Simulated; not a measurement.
# BeH2: a closer look at a trial structure, part 2 of 4

The task, for BeH2: compute bands, density of states and charges, tighten the relaxation, test it by its phonons and get its elastic tensor.

DFT PBE, scalar-relativistic, plane waves, PAW.

## 5. A stricter relaxation, on the response runs' mesh and smearing

Input file input.yaml:

```yaml
crystal:
  lattice:
    - [4.2122992464, 0.0, 0.0]
    - [-2.1061496232, 3.6479581558, 0.0]
    - [0.0, 0.0, 4.5766625622]
  atoms:
    - { symbol: Be, position: [0.0, 0.4735639775, 0.1666666667] }
    - { symbol: Be, position: [0.5264360225, 0.5264360225, 0.5] }
    - { symbol: Be, position: [0.4735639775, 0.0, 0.8333333333] }
    - { symbol: H, position: [0.8834456881, 0.6147291982, 0.4007518556] }
    - { symbol: H, position: [0.26871649, 0.3852708018, 0.2659148111] }
    - { symbol: H, position: [0.73128351, 0.1165543119, 0.0674185223] }
    - { symbol: H, position: [0.1165543119, 0.73128351, 0.9325814777] }
    - { symbol: H, position: [0.3852708018, 0.26871649, 0.7340851889] }
    - { symbol: H, position: [0.6147291982, 0.8834456881, 0.5992481444] }
basis:
  ecutwfc: 420
kpoints:
  mp_grid: { grid: [6, 6, 6] }
hamiltonian:
  xc: pbe
scf:
  occupations: { method: fixed }
output:
  forces: true
  stress: true
  eigenvalues: true
relax:
  adjacent_minimum: "off"
  f_tol: 0.001
  max_steps: 60
  cell: { stress_tol: 0.01 }
```

Command:

```console
$ dft run input.yaml --threads 1 --pin off --max-ram 2560MiB --backend cpu --events-out ev --progress --plain --runs-dir out
```

Standard output:

```text
Warning: RAYON_NUM_THREADS=1 ignored (pool sized by the plan → 1); use --threads N
Engine: dft, x86_64-unknown-linux-gnu
Pseudopotentials: kind: paw
Pseudopotential: Be, paw, valence charge 2, recommended cutoff 420 eV (normal), Be.paw
Pseudopotential: H, paw, valence charge 1, recommended cutoff 420 eV (normal), H.paw
Functional definition: PBE
  parameter kappa = 0.804
  parameter beta = 0.06672455060314922
  exchange = pbe_x(kappa = kappa, mu = beta*pi^2/3)
  correlation = pbe_c(beta = beta)
Crystal: 9 atoms, lattice volume = 70.326 Å³
Basis set: ecut = 420 eV, 1377 PW (Γ), exchange–correlation on 60×60×64 points (8 copies of the dense FFT grid, shifted against one another)
Bands: 15, of which v1, the nominal top of the filled ones, is band 6 counted from 1 (5 counted from 0)
Symmetry: 6 space group operations
Space group: P3121 (ITA 152), of the structure as read, at distance tolerance 4.1e-5 Å
k-points: 34 of 216 (time reversal used)
Non-local potential: Be, projectors of the file, l = 0: 2, l = 1: 2, l = 2: 1
Non-local potential: H, projectors of the file, l = 0: 2, l = 1: 1
PAW form: soft (Blöchl's): semilocal exchange-correlation on the pseudo side does not see the compensation charge
PAW one-centre angular grid: Be, 110 points (default); XC on 64 Gauss nodes
PAW one-centre angular grid: H, 110 points (default); XC on 64 Gauss nodes
Initial density: superposition of atomic densities (neutral atoms: chi_scale 0, normalization atom), corrected by the library's trained network
Initial wavefunctions: pseudopotential atomic-orbital guess
Functional: x = pbe(κ = 0.804, μ = 0.2195149727645171), c = pbe(β = 0.06672455060314922)
SCF iter   1: F=—  HF=-373.826679 eV  |F-HF|=—  |Δ(HF+E_count)|=         —  Δρ=2.22e-3  dr2=2.84e-3  ethr=1.77e-3  ⟨swp⟩=5.0  Hψ=2700  notcnv=0  defer=237
preconditioner: auto → none  [insulator: Δε(μ)=5.851 eV  Ē_g=11.833 eV  n_scr=8 (ndim 8)  ℏωp=15.3 eV  f_vac=0.000  ε∞_Penn≈2.7]
SCF iter   2: F=—  HF=-373.828350 eV  |F-HF|=—  |Δ(HF+E_count)|=   1.67e-3  Δρ=1.13e-3  dr2=6.19e-4  ethr=2.36e-5  ⟨swp⟩=3.0  Hψ=1047  notcnv=0  defer=237
SCF iter   3: F=—  HF=-373.829138 eV  |F-HF|=—  |Δ(HF+E_count)|=   7.88e-4  Δρ=8.39e-5  dr2=3.70e-6  ethr=5.16e-6  ⟨swp⟩=2.0  Hψ=696  notcnv=0  defer=237
SCF iter   4: F=—  HF=-373.829147 eV  |F-HF|=—  |Δ(HF+E_count)|=   8.48e-6  Δρ=1.40e-5  dr2=9.27e-8  ethr=3.08e-8  ⟨swp⟩=2.0  Hψ=627  notcnv=0  defer=88
iter 5 did not close the SCF: its close was put off for the readings that it lacked (scf_convergence_deferred on its scf_iter line)
SCF iter   5: F=-373.829147 eV  HF=-373.829147 eV  |F-HF|=4.74e-10  |Δ(HF+E_count)|=   3.53e-7  Δρ=8.56e-7  dr2=3.42e-10  ethr=7.73e-10  ⟨swp⟩=2.0  Hψ=627  notcnv=0  defer=89
SCF iter   6: F=-373.829147 eV  HF=-373.829147 eV  |F-HF|=3.21e-11  |Δ(HF+E_count)|=  5.54e-10  Δρ=1.40e-7  dr2=9.55e-12  ethr=2.85e-12  ⟨swp⟩=6.1  Hψ=2919  notcnv=0
SCF 1 converged in 6 iterations: F = -373.829147 eV  dr2 = 9.55e-12
relax step   1: F+E_penalty+E_count = -373.82914718 eV  Δ(F+E_penalty+E_count) = +0.000e0 eV  max|allowed force component| = 2.513e-4 eV/Å  Δτ_max = 0.0000 Å  P = -0.002 GPa  Ω = 70.326 Å³  (6 SCF iters, dr2 threshold 1.00e-7 eV, accepted)
Initial density: handed on by an earlier stage of this run
Initial wavefunctions: pseudopotential atomic-orbital guess (no wavefunctions were taken with the density)
iter 1 solved again at ethr=2.01e-8 eV; its pass at ethr=3.10e-3 eV (dr2=2.42e-6 eV) is discarded
SCF iter   1: F=—  HF=-373.829149 eV  |F-HF|=—  |Δ(HF+E_count)|=         —  Δρ=7.03e-7  dr2=2.95e-10  ethr=2.01e-8  ⟨swp⟩=3.0  Hψ=3853  notcnv=0  defer=237
preconditioner: auto → none  [insulator: Δε(μ)=5.851 eV  Ē_g=11.831 eV  n_scr=8 (ndim 8)  ℏωp=15.3 eV  f_vac=0.000  ε∞_Penn≈2.7]
SCF iter   2: F=—  HF=-373.829147 eV  |F-HF|=—  |Δ(HF+E_count)|=   1.58e-6  Δρ=4.18e-7  dr2=1.37e-10  ethr=2.46e-12  ⟨swp⟩=3.5  Hψ=831  notcnv=0  defer=158
SCF iter   3: F=—  HF=-373.829147 eV  |F-HF|=—  |Δ(HF+E_count)|=  1.46e-11  Δρ=2.63e-7  dr2=5.23e-11  ethr=1.14e-12  ⟨swp⟩=1.0  Hψ=423  notcnv=0  defer=158
SCF iter   4: F=-373.829147 eV  HF=-373.829147 eV  |F-HF|=3.41e-13  |Δ(HF+E_count)|=  5.68e-13  Δρ=2.45e-8  dr2=3.74e-13  ethr=1.00e-12  ⟨swp⟩=8.8  Hψ=3360  notcnv=0
SCF 2 converged in 4 iterations: F = -373.829147 eV  dr2 = 3.74e-13
relax step   2: F+E_penalty+E_count = -373.82914718 eV  Δ(F+E_penalty+E_count) = -4.889e-12 eV  max|allowed force component| = 2.520e-4 eV/Å  Δτ_max = 0.0000 Å  P = -0.002 GPa  Ω = 70.326 Å³  stress off target by 2.81e-3 GPa  SCF on the basis re-selected at this cell (its energy is not comparable with the rows above)  (4 SCF iters)
basis re-selected at this cell: Δ(F+E_penalty+E_count) = -4.889e-12 eV, ΔP = +0.000 GPa vs the last step (what re-selecting the basis moved, of the pressure what is left beyond the Pulay correction that the steps carried, after the strain that the cell walked since its last selection, with what the two solves' SCF thresholds leave and, on support functions, any second-order correction that the steps lacked; it is no measure of the basis error at this ecutwfc). This SCF's stress stands 2.81e-3 GPa from its target on what of the cell is left free (relax.cell.stress_tol is 1.00e-2 GPa) and its largest allowed force component is 2.52e-4 eV/Å (relax.f_tol is 1.00e-3 eV/Å): within both
SCF converged after 4 iterations
Free energy (F): -373.829147 eV
Harris-Foulkes:  -373.829147 eV  (|F-HF|=3.41e-13)
Internal energy: -373.829147 eV  (E = F + TS)
E sigma→0 (E₀):  -373.829147 eV
Fermi energy:    -1.582923 eV
--- Per-component energies (eV) ---
  E_band       = -45.017665
  E_kinetic    = 142.823398
  E_local      = -134.227881  (includes V_loc(G=0)·N_el)
  E_nonlocal   = 23.587829
  E_hartree    = 30.692216
  E_xc         = -111.885861
  E_vxc        = -130.040518  (∫ρ·V_xc dr)
  E_paw        = -182.100891  (= ΣΔE_a)
  E_vpaw       = -8.536705  (= ΣTr[D̂ρ^β])
  E_aug_tail   = -0.008221  (compensation charges beyond the density's cutoff)
  E_ewald      = -142.709736
  E_smearing   = -0.000000  (= −TS)
  E_closure    = -0.000000  (closes the sum)
  Σ components = -373.829147   (vs F -373.829147, Δ=0.00e0)
--- Forces (eV/Å), atoms counted from 1 ---
  atom   1  Be    -0.00010614     0.00018385    -0.00000000
  atom   2  Be    -0.00010614    -0.00018385    -0.00000000
  atom   3  Be     0.00021229     0.00000000    -0.00000000
  atom   4  H     -0.00016104     0.00009546     0.00025199
  atom   5  H     -0.00016104    -0.00009546    -0.00025199
  atom   6  H      0.00016319     0.00009173     0.00025199
  atom   7  H     -0.00000215     0.00018719    -0.00025199
  atom   8  H     -0.00000215    -0.00018719     0.00025199
  atom   9  H      0.00016319    -0.00009173    -0.00025199
  max |Σ_I F_I| component: 2.05e-16 eV/Å
--- Stress (GPa, compression-positive) ---
       -0.002813      -0.000000       0.000000
        0.000000      -0.002813       0.000000
        0.000000       0.000000       0.000159
  P = ⅓ Tr σ = -0.0018 GPa (-0.018 kbar)
--- Band table (eV; the first three rows and the last of 34) ---
  k-point 0: bands = ["-8.0142", "-3.4352", "-3.4352", "-2.1862", "-2.1862", "-1.6653", "5.6365", "5.6365", "6.1903", "7.3114", "7.9541", "7.9541", "9.2592", "9.8446", "9.8446"]
  k-point 1: bands = ["-7.8639", "-4.5993", "-2.4606", "-2.1790", "-2.0774", "-1.6544", "5.4493", "5.8852", "6.2276", "6.9904", "7.1973", "7.7313", "8.8932", "10.0056", "10.5894"]
  k-point 2: bands = ["-7.4183", "-5.7307", "-2.1842", "-1.9002", "-1.7805", "-1.6562", "5.4343", "5.5929", "5.9958", "6.7159", "6.7706", "7.6589", "9.0566", "9.7950", "10.7876"]
  k-point 33: bands = ["-5.1187", "-4.5265", "-4.5265", "-3.4518", "-3.3024", "-3.3024", "6.3141", "6.5001", "6.5001", "6.9861", "7.8478", "7.8478", "10.8152", "11.9584", "11.9584"]
--- Relaxed structure (1 steps of the walk, 1 accepted, 1 SCFs on fresh bases) ---
  F+E_penalty+E_count = -373.82914718 eV   max|allowed force component| = 2.520e-4 eV/Å   (the final SCF, on the basis selected at the relaxed cell)
  cell:  # Å, volume = 70.3263 Å³
    - [4.212299246443621, 0.0, 0.0]
    - [-2.1061496232218104, 3.647958155762223, 0.0]
    - [0.0, 0.0, 4.5766625622]
  atoms:
    - { symbol: Be, position: [-2.7755575615628914e-17, 0.4735639775, 0.16666666666666669] }
    - { symbol: Be, position: [0.5264360225, 0.5264360225, 0.5000000000000001] }
    - { symbol: Be, position: [0.47356397750000007, 0.0, 0.8333333333333334] }
    - { symbol: H, position: [0.8834456881333335, 0.6147291981666667, 0.40075185560000004] }
    - { symbol: H, position: [0.26871648996666664, 0.3852708018333333, 0.26591481106666676] }
    - { symbol: H, position: [0.7312835100333335, 0.11655431186666669, 0.06741852226666666] }
    - { symbol: H, position: [0.11655431186666668, 0.7312835100333334, 0.9325814777333336] }
    - { symbol: H, position: [0.3852708018333333, 0.26871648996666664, 0.7340851889333334] }
    - { symbol: H, position: [0.6147291981666667, 0.8834456881333334, 0.5992481444000001] }
```

Run time: 5.5 s. Hardware: 1 thread of Intel Xeon Platinum 8488C (Sapphire Rapids), shared host; peak memory 0.41 GiB.

The steps of the relaxation:

```csv
step,E - E(step 1) (eV/cell),largest force component (eV/Å),pressure (GPa),volume (Å³)
1,0.0000,0.0003,0.00,70.33
2,0.0000,0.0003,0.00,70.33
```

Step 1 is the start. Step 2 repeats the geometry before it on a plane-wave basis chosen anew for that cell, so its energy need not be comparable with the rows above.

|  | before | after | change |
| --- | --- | --- | --- |
| a (Å) | 4.212 | 4.212 | 0.0 % |
| b (Å) | 4.212 | 4.212 | 0.0 % |
| c (Å) | 4.577 | 4.577 | 0.0 % |
| volume (Å³/atom) | 7.81 | 7.81 | 0.0 % |
| shortest distance (Å) | 1.426 | 1.426 | 0.0 % |
| space group (0.01 Å) | P3_121 | P3_121 | same |

Forces and stress were held to the start's 6 operations: a distortion of lower symmetry was not tested.

(Continued in part 3 of 4.)
